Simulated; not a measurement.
# Ni2Ge: relaxation and properties, part 2 of 2

The task, for Ni2Ge: relax cell and atoms and compute bands, density of states and charges.

DFT r2SCAN, scalar-relativistic, plane waves, PAW. Earlier steps stand in the parts before.

### 4 Static run: bands, density of states and charges

input.yaml

```yaml
crystal:
  lattice:
    - [3.9781405242, 0.0, 0.0]
    - [-1.9890702621, 3.4451707538, 0.0]
    - [0.0, 0.0, 5.0373755611]
  atoms:
    - { symbol: Ni, position: [0.6666666667, 0.3333333333, 0.25] }
    - { symbol: Ni, position: [0.3333333333, 0.6666666667, 0.75] }
    - { symbol: Ni, position: [0.0, 0.0, 0.0] }
    - { symbol: Ni, position: [0.0, 0.0, 0.5] }
    - { symbol: Ge, position: [0.6666666667, 0.3333333333, 0.75] }
    - { symbol: Ge, position: [0.3333333333, 0.6666666667, 0.25] }
basis:
  ecutwfc: 500
kpoints:
  mp_grid: { grid: [12, 12, 8] }
  band_path:
    path:
      - [[0.0, 0.0, 0.0], [0.5, 0.0, 0.0], [0.33333333, 0.33333333, 0.0], [0.0, 0.0, 0.0], [0.0, 0.0, 0.5], [0.5, 0.0, 0.5], [0.33333333, 0.33333333, 0.5], [0.0, 0.0, 0.5]]
      - [[0.5, 0.0, 0.5], [0.5, 0.0, 0.0]]
      - [[0.33333333, 0.33333333, 0.5], [0.33333333, 0.33333333, 0.0]]
    npoints: 14
hamiltonian:
  xc: r2scan
scf:
  occupations: { method: gaussian, width: 0.1 }
  n_extra_bands: 15
output:
  forces: true
  stress: true
  eigenvalues: true
  populations: true
  dos: { projected: true, de: 0.02, nscf_kmesh: { grid: [18, 18, 12] } }
  bader: true
```

Run with:

```sh
> dft run input.yaml --threads 4 --pin off --max-ram 10240MiB --backend cpu --events-out ev --progress --plain --runs-dir out
```

What it wrote:

```text
Warning: RAYON_NUM_THREADS=4 ignored (pool sized by the plan → 4); use --threads N
scf.n_extra_bands = 15 over 50 filled bands (N_el = 100.0): the run solves 65 bands
Engine: dft, x86_64-unknown-linux-gnu
Pseudopotentials: kind: paw
Pseudopotential: Ni, paw, valence charge 18, recommended cutoff 500 eV (meta_gga), Ni.paw
Pseudopotential: Ge, paw, valence charge 14, recommended cutoff 500 eV (meta_gga), Ge.paw
Functional definition: r2SCAN
  parameter k0 = 0.174
  parameter k1 = 0.065
  parameter a1 = 4.9479
  exchange = r2scan_x(k0 = k0, k1 = k1, a1 = a1)
  correlation = r2scan_c
Crystal: 6 atoms, lattice volume = 69.039 Å³
Basis set: ecut = 500 eV, 1765 PW (Γ), exchange–correlation on 120×120×160 points (64 copies of the dense FFT grid, shifted against one another)
Bands: 65, of which v1, the nominal top of the filled ones, is band 50 counted from 1 (49 counted from 0)
Symmetry: 24 space group operations
Space group: P63/mmc (ITA 194), of the structure as read, at distance tolerance 4.1e-5 Å
k-points: 95 of 1152
Non-local potential: Ni, projectors of the file, l = 0: 3, l = 1: 2, l = 2: 3, l = 3: 1
Non-local potential: Ge, projectors of the file, l = 0: 2, l = 1: 2, l = 2: 3, l = 3: 1
PAW form: soft (Blöchl's): semilocal exchange-correlation on the pseudo side does not see the compensation charge
PAW frozen core: Ni, regenerated for the run's functional (the file was generated under x = pbe(κ = 0.804, μ = 0.2195149727645171), c = pbe(β = 0.06672455060314922))
PAW frozen core: Ge, regenerated for the run's functional (the file was generated under x = pbe(κ = 0.804, μ = 0.2195149727645171), c = pbe(β = 0.06672455060314922))
PAW one-centre angular grid: Ni, 590 points (default); XC on 160 Gauss nodes
PAW one-centre angular grid: Ge, 590 points (default); XC on 160 Gauss nodes
Initial density: superposition of atomic densities (neutral atoms: chi_scale 0, normalization atom), corrected by the library's trained network
Initial wavefunctions: pseudopotential atomic-orbital guess
Functional: x = r2scan, c = r2scan; τ floored in thin density (d = 2e-4 eV/Å³)
SCF iter   1: F=—  HF=-31988.103969 eV  |F-HF|=—  |Δ(HF+E_count)|=         —  Δρ=2.86e-2  dr2=3.90e-1  dr2_τ=1.87e-1  ethr=1.77e-3  ⟨swp⟩=5.1  Hψ=21462  notcnv=0  defer=116
preconditioner: auto → Kerker (q_TF=auto, 2.902 Å⁻¹)  [metal: Δε(μ)=0.009 eV  Ē_g=17.598 eV  σ=0.100 eV  W_gap=0.05  n_scr=22 (ndim 8)  ℏωp=36.9 eV  f_vac=0.000  D(μ)=3.53/eV (n_scr^D=22)]
SCF iter   2: F=—  HF=-31988.386707 eV  |F-HF|=—  |Δ(HF+E_count)|=   2.83e-1  Δρ=2.72e-2  dr2=3.67e-1  dr2_τ=3.84e-3  ethr=3.90e-4  ⟨swp⟩=2.7  Hψ=12220  notcnv=0  defer=764
SCF iter   3: F=—  HF=-31988.372544 eV  |F-HF|=—  |Δ(HF+E_count)|=   1.42e-2  Δρ=2.26e-2  dr2=2.65e-1  dr2_τ=1.30e-3  ethr=3.67e-4  ⟨swp⟩=2.1  Hψ=7591  notcnv=0  defer=764
SCF iter   4: F=—  HF=-31988.357133 eV  |F-HF|=—  |Δ(HF+E_count)|=   1.54e-2  Δρ=9.58e-3  dr2=4.65e-2  dr2_τ=3.44e-4  ethr=2.65e-4  ⟨swp⟩=2.0  Hψ=7319  notcnv=0  defer=769
SCF iter   5: F=—  HF=-31988.352019 eV  |F-HF|=—  |Δ(HF+E_count)|=   5.11e-3  Δρ=1.44e-3  dr2=3.34e-4  dr2_τ=4.69e-5  ethr=4.65e-5  ⟨swp⟩=1.8  Hψ=6314  notcnv=0  defer=769
SCF iter   6: F=—  HF=-31988.352538 eV  |F-HF|=—  |Δ(HF+E_count)|=   5.19e-4  Δρ=7.95e-4  dr2=1.24e-4  dr2_τ=5.44e-6  ethr=3.34e-7  ⟨swp⟩=2.0  Hψ=10157  notcnv=0  defer=769
SCF iter   7: F=—  HF=-31988.352809 eV  |F-HF|=—  |Δ(HF+E_count)|=   2.71e-4  Δρ=4.61e-4  dr2=8.94e-5  dr2_τ=9.76e-7  ethr=1.24e-7  ⟨swp⟩=2.0  Hψ=10160  notcnv=0  defer=769
SCF iter   8: F=—  HF=-31988.352809 eV  |F-HF|=—  |Δ(HF+E_count)|=   2.73e-8  Δρ=9.09e-5  dr2=5.27e-6  dr2_τ=9.16e-8  ethr=8.94e-8  ⟨swp⟩=1.7  Hψ=6172  notcnv=0  defer=769
SCF iter   9: F=—  HF=-31988.352809 eV  |F-HF|=—  |Δ(HF+E_count)|=   5.73e-8  Δρ=2.90e-5  dr2=5.19e-7  dr2_τ=9.50e-9  ethr=5.27e-9  ⟨swp⟩=1.0  Hψ=5411  notcnv=0  defer=769
SCF iter  10: F=—  HF=-31988.352809 eV  |F-HF|=—  |Δ(HF+E_count)|=   6.84e-9  Δρ=1.41e-5  dr2=1.09e-7  dr2_τ=4.85e-10  ethr=1.00e-10  ⟨swp⟩=10.1  Hψ=31174  notcnv=0
SCF iter  11: F=-31988.352809 eV  HF=-31988.352809 eV  |F-HF|=2.94e-8  |Δ(HF+E_count)|=   6.43e-9  Δρ=8.53e-6  dr2=3.37e-8  dr2_τ=1.49e-10  ethr=1.00e-10  ⟨swp⟩=3.8  Hψ=16885  notcnv=0
SCF 1 converged in 11 iterations: F = -31988.352809 eV  dr2 = 3.37e-8
NSCF: frozen V_eff on 129 k-points
NSCF: frozen V_eff on 259 k-points
SCF converged after 11 iterations
Free energy (F): -31988.352809 eV
Harris-Foulkes:  -31988.352809 eV  (|F-HF|=2.94e-8)
Internal energy: -31988.334363 eV  (E = F + TS)
E sigma→0 (E₀):  -31988.343586 eV
Entropy (-TS):   -0.018446 eV (-3.074 meV/atom)
Fermi energy:    18.039287 eV
--- Per-component energies (eV) ---
  E_band       = -1301.684572
  E_kinetic    = 1367.207349
  E_local      = -17846.390736  (includes V_loc(G=0)·N_el)
  E_nonlocal   = 3425.768845
  E_hartree    = 7627.076691
  E_xc         = -455.759538
  E_vxc        = -607.838827  (∫ρ·V_xc dr)
  E_paw        = -10668.768691  (= ΣΔE_a)
  E_vpaw       = -2937.295787  (= ΣTr[D̂ρ^β])
  E_aug_tail   = 0.000955  (compensation charges beyond the density's cutoff)
  E_vtau       = 42.689993  (kinetic-family band-sum trace: ∫τ·v_τ [+ j·A + Jᵃ·Aᵃ] dr)
  E_ewald      = -15434.097432
  E_core_change = -3.371806  (= ΣΔE_core)
  E_smearing   = -0.018446  (= −TS)
  E_closure    = -0.000000  (closes the sum)
  Σ components = -31988.352809   (vs F -31988.352809, Δ=0.00e0)
--- Forces (eV/Å), atoms counted from 1 ---
  atom   1  Ni    -0.00000000     0.00000000     0.00000000
  atom   2  Ni     0.00000000    -0.00000000    -0.00000000
  atom   3  Ni     0.00000000     0.00000000     0.00000000
  atom   4  Ni     0.00000000    -0.00000000     0.00000000
  atom   5  Ge    -0.00000000     0.00000000     0.00000000
  atom   6  Ge    -0.00000000    -0.00000000    -0.00000000
  max |Σ_I F_I| component: 8.33e-17 eV/Å
--- Stress (GPa, compression-positive) ---
        0.013644      -0.000000       0.000000
        0.000000       0.013644       0.000000
        0.000000       0.000000       0.005827
  P = ⅓ Tr σ = 0.0110 GPa (0.110 kbar)
--- Band table (eV; the first three rows and the last of 95) ---
  k-point 0: bands = ["-88.9691", "-88.9685", "-88.6872", "-88.6775", "-47.9628", "-47.9628", "-47.9610", "-47.9610", "-47.8359", "-47.8325", "-47.6979", "-47.6160", "-47.6160", "-47.6091", "-47.6091", "-47.5901", "-7.5191", "-7.5092", "-7.4879", "-7.4879", "-7.4528", "-7.4528", "-7.4491", "-7.4491", "-7.4488", "-7.4488", "4.4720", "8.7700", "11.4247", "12.9648", "12.9648", "14.1411", "14.1411", "14.4443", "14.5738", "14.5738", "15.0157", "15.0157", "16.0519", "16.0519", "16.3263", "16.7576", "16.7576", "16.7790", "16.7790", "16.9936", "17.4307", "17.4307", "18.1492", "20.4885", "20.8437", "20.8437", "21.0374", "21.0374", "21.3980", "22.7667", "22.7667", "22.8690", "27.1320", "27.1320", "27.9175", "28.3307", "28.3307", "29.1793", "29.1793"]
  k-point 1: bands = ["-88.9691", "-88.9685", "-88.6868", "-88.6778", "-47.9628", "-47.9628", "-47.9611", "-47.9611", "-47.8358", "-47.8327", "-47.6937", "-47.6158", "-47.6158", "-47.6093", "-47.6093", "-47.5942", "-7.5182", "-7.5090", "-7.4871", "-7.4871", "-7.4569", "-7.4569", "-7.4483", "-7.4483", "-7.4463", "-7.4463", "4.5677", "8.3771", "11.7790", "12.9862", "12.9862", "14.0074", "14.0074", "14.4624", "14.6768", "14.6768", "15.0117", "15.0117", "16.1131", "16.1131", "16.2689", "16.7594", "16.7594", "16.7725", "16.7725", "17.0014", "17.3870", "17.3870", "18.2827", "20.5354", "20.8775", "20.8775", "21.0262", "21.1403", "21.1403", "22.6426", "22.6426", "23.2517", "26.1915", "26.1915", "27.4820", "29.0894", "29.4157", "29.4157", "29.5087"]
  k-point 2: bands = ["-88.9690", "-88.9686", "-88.6858", "-88.6789", "-47.9626", "-47.9626", "-47.9613", "-47.9613", "-47.8355", "-47.8331", "-47.6820", "-47.6150", "-47.6150", "-47.6101", "-47.6101", "-47.6059", "-7.5158", "-7.5088", "-7.4847", "-7.4847", "-7.4632", "-7.4632", "-7.4468", "-7.4468", "-7.4437", "-7.4437", "4.8523", "7.5738", "12.4785", "13.0517", "13.0517", "13.7679", "13.7679", "14.4589", "14.8274", "14.8274", "15.0050", "15.0050", "16.1526", "16.2774", "16.2774", "16.7557", "16.7557", "16.7660", "16.7660", "16.9011", "17.2616", "17.2616", "18.7329", "20.4561", "20.7560", "20.9805", "20.9805", "21.4148", "21.4148", "22.3793", "22.3793", "23.8030", "24.9761", "24.9761", "26.7405", "27.2607", "30.4142", "30.4142", "30.9480"]
  k-point 94: bands = ["-88.9686", "-88.9686", "-88.6825", "-88.6825", "-47.9636", "-47.9636", "-47.9623", "-47.9623", "-47.8361", "-47.8361", "-47.6427", "-47.6427", "-47.6146", "-47.6146", "-47.6091", "-47.6091", "-7.5068", "-7.5068", "-7.4732", "-7.4732", "-7.4681", "-7.4681", "-7.4515", "-7.4515", "-7.4487", "-7.4487", "8.0608", "8.0608", "11.2065", "11.2065", "12.1333", "12.1333", "14.2553", "14.2553", "15.1357", "15.1357", "15.3099", "15.3099", "15.6314", "15.6314", "15.8870", "15.8870", "16.4977", "16.4977", "16.7369", "16.7369", "16.8944", "16.8944", "16.9078", "16.9078", "17.8129", "17.8129", "23.5664", "23.5664", "24.7780", "24.7780", "26.3445", "26.3445", "27.3016", "27.3016", "27.9464", "27.9464", "28.2228", "28.2228", "35.8203"]
--- Löwdin populations: 6 sites ---
  site symbol       q [e]
     0     Ni     17.5571
     1     Ni     17.5571
     2     Ni     17.5332
     3     Ni     17.5332
     4     Ge     14.5662
     5     Ge     14.5662
  spilling = 0.006870 (of n_electrons = 100.000000)
--- Bader charges: 6 sites ---
  site symbol  charge [e]  shift [e]
     0     Ni     -0.1979     0.0035
     1     Ni     -0.1979     0.0035
     2     Ni      0.0345     0.0012
     3     Ni      0.0345     0.0012
     4     Ge      0.1634     0.0047
     5     Ge      0.1634     0.0047
  estimated error of the sums over rays = 8.6e-4 e
```

Run time: 2 min. Hardware: 4 threads of an x86-64 CPU, shared host; peak memory 1.2 GiB.

By site:

```tsv
atom	Löwdin electrons	Bader charge (e)	Bader volume (Å³)
Ni1	17.56	-0.20	10.9
Ni2	17.56	-0.20	10.9
Ni3	17.53	+0.03	10.8
Ni4	17.53	+0.03	10.8
Ge5	14.57	+0.16	12.8
Ge6	14.57	+0.16	12.8
```

The Löwdin counts miss 0.69 of the 100 electrons, which the atomic orbitals do not span, so they are no charges.

From bands.tsv, the levels nearest the Fermi level at the path's corners, in eV from the Fermi level:

```tsv
point	band 47	band 48	band 49	band 50	band 51	band 52	band 53	band 54
Γ	-0.61	-0.61	0.11	2.45	2.80	2.80	3.00	3.00
M	-1.21	-1.20	-1.04	-0.66	-0.56	0.78	1.81	3.24
K	-1.49	-1.11	-1.11	-0.56	0.48	0.48	1.18	1.18
Γ	-0.61	-0.61	0.11	2.45	2.80	2.80	3.00	3.00
A	-1.17	-1.17	1.63	1.63	3.35	3.35	3.35	3.35
L	-1.22	-1.22	-0.88	-0.88	0.92	0.92	2.72	2.72
H	-1.15	-1.15	-1.13	-1.13	-0.23	-0.23	5.53	5.53
A	-1.17	-1.17	1.63	1.63	3.35	3.35	3.35	3.35
L	-1.22	-1.22	-0.88	-0.88	0.92	0.92	2.72	2.72
M	-1.21	-1.20	-1.04	-0.66	-0.56	0.78	1.81	3.24
H	-1.15	-1.15	-1.13	-1.13	-0.23	-0.23	5.53	5.53
K	-1.49	-1.11	-1.11	-0.56	0.48	0.48	1.18	1.18
```

States per cell in windows of 1 eV, from dos.tsv and pdos.tsv (zero at the Fermi level):

```
from  to  total  Ni 4s  Ni 3d  Ge 4p
  -8  -7   0.67   0.17   0.10   0.36
  -7  -6   1.88   0.33   0.42   0.98
  -6  -5   1.87   0.23   0.66   0.84
  -5  -4   4.57   0.24   2.49   1.72
  -4  -3   6.50   0.12   5.27   0.92
  -3  -2   9.91   0.11   9.30   0.29
  -2  -1  13.69   0.12  13.05   0.27
  -1   0   4.92   0.10   4.28   0.41
   0   1   2.17   0.08   1.36   0.52
   1   2   1.95   0.09   0.83   0.66
   2   3   1.92   0.19   0.55   0.84
   3   4   1.91   0.35   0.40   0.87
   4   5   1.76   0.60   0.23   0.52
   5   6   1.98   0.84   0.18   0.38
```

A further 56 or so states lie below the table's range.

### 5 What came out

What follows sums up all 2 parts. Changes of volume or cell count from the first structure of part 1.

| quantity | value |
| --- | --- |
| relaxed cell | a = 3.978 Å, b = 3.978 Å, c = 5.037 Å, α = 90.00°, β = 90.00°, γ = 120.00° |
| space group (0.01 Å) | P6_3/mmc (No. 194) |
| volume | 11.51 Å³/atom |
| formation energy (elements from runs with the same settings, not shown) | -0.23 eV/atom |
| gap | none (metal) |
| states at the Fermi level | 3.47 per eV per cell |
| Bader charges | Ni -0.20 to +0.03, Ge +0.16 e |

**Reading.** The volume hardly moved (+0.2 %). There is no gap at this level. Of the projected weight within 0.25 eV of the Fermi level, the largest part is Ni 3d (77 %). Charge transfer between the atoms is small (Bader charges up to 0.2 e). A spin-polarised run here lost its starting moments, which speaks against magnetism, though one start doesn't rule it out.
